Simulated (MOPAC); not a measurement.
# PM7 on HCl: a test of settings

Which settings matter? One reference run, then one change at a time; some changes are unwise on purpose.

Method: PM7, atoms fixed, no spin polarisation, in MOPAC 23.2.5.

## 1. The system as given

It takes space group I4/mmm (No. 139, tetragonal). Conventional cell: a = 4.820 Å, b = 4.820 Å, c = 3.061 Å, α = 90.00°, β = 90.00°, γ = 90.00°. H (site symmetry 4/mmm) has 2 Cl at 1.53 Å as nearest neighbours. Cl (site symmetry 4/mmm) has 2 H at 1.53 Å as nearest neighbours.

Coordinates:

```xyz
2
Lattice="0.0000 3.4082 3.4083 1.5304 0.0000 3.4083 1.5304 3.4082 0.0000" Properties=species:S:1:pos:R:3 pbc="T T T"
H     0.0000    0.0000    0.0000
Cl    1.5304    3.4082    3.4083
```

## 2. The reference run

The gap of PM6 and PM7 is a difference of Hartree-Fock-like orbital energies, with no screening; it often comes out too large, and it hangs on the parameters.

run.mop

```
PM7 1SCF GRADIENTS AUX(PRECISION=6) THREADS=1
crystal as a cluster of 2x2x3 conventional cells

H 7.652054 1 -6.816380 1 -3.408341 1
Cl 0.000000 1 -3.408190 1 0.000000 1
H 7.652054 1 -10.224571 1 -0.000000 1
Cl 0.000000 1 -6.816380 1 3.408341 1
H 4.591232 1 -6.816380 1 -3.408341 1
Cl 6.121643 1 -3.408190 1 0.000000 1
H 6.121643 1 -3.408190 1 -3.408341 1
Cl 7.652054 1 0.000000 1 0.000000 1
H 4.591232 1 -10.224571 1 -0.000000 1
Cl 6.121643 1 -6.816380 1 3.408341 1
H 6.121643 1 -6.816380 1 0.000000 1
Cl 7.652054 1 -3.408190 1 3.408341 1
H 7.652054 1 -3.408190 1 0.000000 1
Cl 0.000000 1 -6.816380 1 -3.408341 1
H 7.652054 1 -6.816380 1 3.408341 1
Cl 0.000000 1 -10.224571 1 -0.000000 1
H 1.530411 1 -6.816380 1 -3.408341 1
Cl 3.060822 1 -3.408190 1 0.000000 1
H 3.060822 1 -3.408190 1 -3.408341 1
Cl 4.591232 1 0.000000 1 0.000000 1
H 1.530411 1 -10.224571 1 -0.000000 1
Cl 3.060822 1 -6.816380 1 3.408341 1
H 3.060822 1 -6.816380 1 0.000000 1
Cl 4.591232 1 -3.408190 1 3.408341 1
H 4.591232 1 -3.408190 1 0.000000 1
Cl 6.121643 1 -6.816380 1 -3.408341 1
H 6.121643 1 0.000000 1 0.000000 1
Cl 7.652054 1 -3.408190 1 -3.408341 1
H 4.591232 1 -6.816380 1 3.408341 1
Cl 6.121643 1 -10.224571 1 -0.000000 1
H 6.121643 1 -3.408190 1 3.408341 1
Cl 7.652054 1 -6.816380 1 -0.000000 1
H 0.000000 1 -3.408190 1 -3.408341 1
Cl 1.530411 1 0.000000 1 0.000000 1
H 0.000000 1 -6.816380 1 0.000000 1
Cl 1.530411 1 -3.408190 1 3.408341 1
H 1.530411 1 -3.408190 1 0.000000 1
Cl 3.060822 1 -6.816380 1 -3.408341 1
H 3.060822 1 0.000000 1 0.000000 1
Cl 4.591232 1 -3.408190 1 -3.408341 1
H 1.530411 1 -6.816380 1 3.408341 1
Cl 3.060822 1 -10.224571 1 -0.000000 1
H 3.060822 1 -3.408190 1 3.408341 1
Cl 4.591232 1 -6.816380 1 -0.000000 1
H 0.000000 1 0.000000 1 0.000000 1
Cl 1.530411 1 -3.408190 1 -3.408341 1
H 0.000000 1 -3.408190 1 3.408341 1
Cl 1.530411 1 -6.816380 1 -0.000000 1
Tv 0.000000 1 -6.816380 1 6.816683 1
Tv 0.000000 1 -6.816380 1 -6.816683 1
Tv 9.182465 1 0.000000 1 0.000000 1
```

On the command line:

```bash
$ mopac run.mop
```

Log (excerpt; [...] marks lines left out):

```text
[...]
           Empirical Formula: H24 Cl24  =    48 atoms
[...]
     SCF FIELD WAS ACHIEVED
[...]
                                                       MOPAC v23.2.5 Linux
          FINAL HEAT OF FORMATION =       -145.71147 KCAL/MOL =    -609.65678 KJ/MOL
          H.o.F. per unit cell    =         -6.07131 KCAL, for 24 unit cells, unit cell = H1 Cl1
          GRADIENT NORM           =         80.41523          =       11.60694 PER ATOM
          IONIZATION POTENTIAL    =         12.077749 EV
          HOMO LUMO ENERGIES (EV) =        -12.078 -2.554
          NO. OF FILLED LEVELS    =         96
          MOLECULAR WEIGHT        =        875.0616         POINT GROUP:  C2h
          VOLUME OF UNIT CELL     =        853.328 CUBIC ANGSTROMS
          DENSITY                 =          1.703 GRAMS/CC
                              A   =          9.640 ANGSTROMS
                              B   =          9.640 ANGSTROMS
                              C   =          9.182 ANGSTROMS
[...]
                             CARTESIAN COORDINATES
   1    H        7.652054000    -6.816380000    -3.408341000
   2   Cl        0.000000000    -3.408190000     0.000000000
   3    H        7.652054000   -10.224571000    -0.000000000
   4   Cl        0.000000000    -6.816380000     3.408341000
   5    H        4.591232000    -6.816380000    -3.408341000
   6   Cl        6.121643000    -3.408190000     0.000000000
   7    H        6.121643000    -3.408190000    -3.408341000
   8   Cl        7.652054000     0.000000000     0.000000000
   9    H        4.591232000   -10.224571000    -0.000000000
  10   Cl        6.121643000    -6.816380000     3.408341000
  11    H        6.121643000    -6.816380000     0.000000000
  12   Cl        7.652054000    -3.408190000     3.408341000
  13    H        7.652054000    -3.408190000     0.000000000
[...]
              NET ATOMIC CHARGES AND DIPOLE CONTRIBUTIONS
  ATOM NO.   TYPE          CHARGE      No. of ELECS.   s-Pop       p-Pop       d-Pop
    1          H           0.531313        0.4687     0.46869
    2         Cl          -0.531371        7.5314     1.95452     5.57381     0.00304
    3          H           0.531313        0.4687     0.46869
    4         Cl          -0.531371        7.5314     1.95452     5.57381     0.00304
    5          H           0.530698        0.4693     0.46930
    6         Cl          -0.531006        7.5310     1.95453     5.57343     0.00304
    7          H           0.531006        0.4690     0.46899
    8         Cl          -0.531371        7.5314     1.95452     5.57381     0.00304
    9          H           0.530698        0.4693     0.46930
   10         Cl          -0.531006        7.5310     1.95453     5.57343     0.00304
   11          H           0.531006        0.4690     0.46899
   12         Cl          -0.531371        7.5314     1.95452     5.57381     0.00304
[...]
 * JOB ENDED NORMALLY *
[...]
```

Run time: 4.7 s. Hardware: 1 thread of Arm Neoverse N1, shared host; peak memory 0.028 GiB.

Gap 9.52 eV. The 48 atoms of the cluster fold only a few k-points onto the zone centre, so gap and energy may not be converged in the cluster's size.

## 3. Change: method = AM1

Changes to run.mop since step 2:

```diff
@@ -1,2 +1,2 @@
-PM7 1SCF GRADIENTS AUX(PRECISION=6) THREADS=1
+AM1 1SCF GRADIENTS AUX(PRECISION=6) THREADS=1
 crystal as a cluster of 2x2x3 conventional cells
```

On the command line:

```bash
$ mopac run.mop
```

Log (excerpt; [...] marks lines left out):

```text
[...]
           Empirical Formula: H24 Cl24  =    48 atoms
[...]
     SCF FIELD WAS ACHIEVED
[...]
                                                       MOPAC v23.2.5 Linux
          FINAL HEAT OF FORMATION =         -1.64583 KCAL/MOL =      -6.88614 KJ/MOL
          H.o.F. per unit cell    =         -0.06858 KCAL, for 24 unit cells, unit cell = H1 Cl1
          GRADIENT NORM           =        240.68872          =       34.74043 PER ATOM
          IONIZATION POTENTIAL    =         10.895274 EV
          HOMO LUMO ENERGIES (EV) =        -10.895 -2.849
          NO. OF FILLED LEVELS    =         96
          MOLECULAR WEIGHT        =        875.0616         POINT GROUP:  C2h
          VOLUME OF UNIT CELL     =        853.328 CUBIC ANGSTROMS
          DENSITY                 =          1.703 GRAMS/CC
                              A   =          9.640 ANGSTROMS
                              B   =          9.640 ANGSTROMS
                              C   =          9.182 ANGSTROMS
[...]
              NET ATOMIC CHARGES AND DIPOLE CONTRIBUTIONS
  ATOM NO.   TYPE          CHARGE      No. of ELECS.   s-Pop       p-Pop
    1          H           0.519984        0.4800     0.48002
    2         Cl          -0.520044        7.5200     1.97108     5.54897
    3          H           0.519984        0.4800     0.48002
    4         Cl          -0.520044        7.5200     1.97108     5.54897
    5          H           0.519488        0.4805     0.48051
    6         Cl          -0.519737        7.5197     1.97109     5.54865
    7          H           0.519737        0.4803     0.48026
    8         Cl          -0.520044        7.5200     1.97108     5.54897
    9          H           0.519488        0.4805     0.48051
   10         Cl          -0.519737        7.5197     1.97109     5.54865
   11          H           0.519737        0.4803     0.48026
   12         Cl          -0.520044        7.5200     1.97108     5.54897
[...]
 * JOB ENDED NORMALLY *
[...]
```

Wall time 0.87 s (1 thread of Arm Neoverse N1, shared host); peak memory 0.016 GiB.

Totals of another method or basis aren't compared here.

## 4. Change: method = RM1

Changes to run.mop since step 3:

```diff
@@ -1,2 +1,2 @@
-AM1 1SCF GRADIENTS AUX(PRECISION=6) THREADS=1
+RM1 1SCF GRADIENTS AUX(PRECISION=6) THREADS=1
 crystal as a cluster of 2x2x3 conventional cells
```

On the command line:

```bash
$ mopac run.mop
```

Log (excerpt; [...] marks lines left out):

```text
[...]
           Empirical Formula: H24 Cl24  =    48 atoms
[...]
     SCF FIELD WAS ACHIEVED
[...]
                                                       MOPAC v23.2.5 Linux
          FINAL HEAT OF FORMATION =       -162.95008 KCAL/MOL =    -681.78315 KJ/MOL
          H.o.F. per unit cell    =         -6.78959 KCAL, for 24 unit cells, unit cell = H1 Cl1
          GRADIENT NORM           =         61.90547          =       8.93529 PER ATOM
          IONIZATION POTENTIAL    =         11.400645 EV
          HOMO LUMO ENERGIES (EV) =        -11.401 -3.745
          NO. OF FILLED LEVELS    =         96
          MOLECULAR WEIGHT        =        875.0616         POINT GROUP:  C2h
          VOLUME OF UNIT CELL     =        853.328 CUBIC ANGSTROMS
          DENSITY                 =          1.703 GRAMS/CC
                              A   =          9.640 ANGSTROMS
                              B   =          9.640 ANGSTROMS
                              C   =          9.182 ANGSTROMS
[...]
              NET ATOMIC CHARGES AND DIPOLE CONTRIBUTIONS
  ATOM NO.   TYPE          CHARGE      No. of ELECS.   s-Pop       p-Pop
    1          H           0.573300        0.4267     0.42670
    2         Cl          -0.573341        7.5733     1.98327     5.59007
    3          H           0.573300        0.4267     0.42670
    4         Cl          -0.573341        7.5733     1.98327     5.59007
    5          H           0.573015        0.4270     0.42698
    6         Cl          -0.573158        7.5732     1.98327     5.58989
    7          H           0.573158        0.4268     0.42684
    8         Cl          -0.573341        7.5733     1.98327     5.59007
    9          H           0.573015        0.4270     0.42698
   10         Cl          -0.573158        7.5732     1.98327     5.58989
   11          H           0.573158        0.4268     0.42684
   12         Cl          -0.573341        7.5733     1.98327     5.59007
[...]
 * JOB ENDED NORMALLY *
[...]
```

Run time: 0.89 s. Hardware: 1 thread of Arm Neoverse N1, shared host; peak memory 0.016 GiB.

Totals of another method or basis aren't compared here.

## 5. Change: CUTOFP = 40

Changes to run.mop since step 4:

```diff
@@ -1,2 +1,2 @@
-RM1 1SCF GRADIENTS AUX(PRECISION=6) THREADS=1
+PM7 1SCF CUTOFP=40 GRADIENTS AUX(PRECISION=6) THREADS=1
 crystal as a cluster of 2x2x3 conventional cells
```

On the command line:

```bash
$ mopac run.mop
```

Log:

```text
[... start of the log left out ...]
    40        Cl          4.5912     -3.4082     -3.4083
    41         H          1.5304     -6.8164      3.4083
    42        Cl          3.0608    -10.2246     -0.0000
    43         H          3.0608     -3.4082      3.4083
    44        Cl          4.5912     -6.8164     -0.0000
    45         H          0.0000      0.0000      0.0000
    46        Cl          1.5304     -3.4082     -3.4083
    47         H          0.0000     -3.4082      3.4083
    48        Cl          1.5304     -6.8164     -0.0000

 General Reference for PM7:
 "Optimization of Parameters for Semiempirical Methods VI: More Modifications to the
 NDDO Approximations and Re-optimization of Parameters", J. J. P. Stewart, J. Mol. Mod., 1:32, 19 (2013)

           Empirical Formula: H24 Cl24  =    48 atoms

          Excessive size of lattice vector summation
          To avoid this problem, pack atoms more tightly in the central unit cell (try MAKPOL)
          To over-ride this safety check, add keyword 'GEO-OK'

 ******************************************************************************
 *                                                                            *
 *     Error and normal termination messages reported in this calculation     *
 *                                                                            *
 * Excessive size of lattice vector summation                                 *
 * JOB ENDED NORMALLY                                                         *
 *                                                                            *
 ******************************************************************************

 TOTAL JOB TIME:             0.01 SECONDS

 == MOPAC DONE ==
```

Run time: 0.07 s. Hardware: 1 thread of Arm Neoverse N1, shared host; peak memory 0.015 GiB.

The program refused the job: «Excessive size of lattice vector summation».

(Continued in part 2 of 2.)
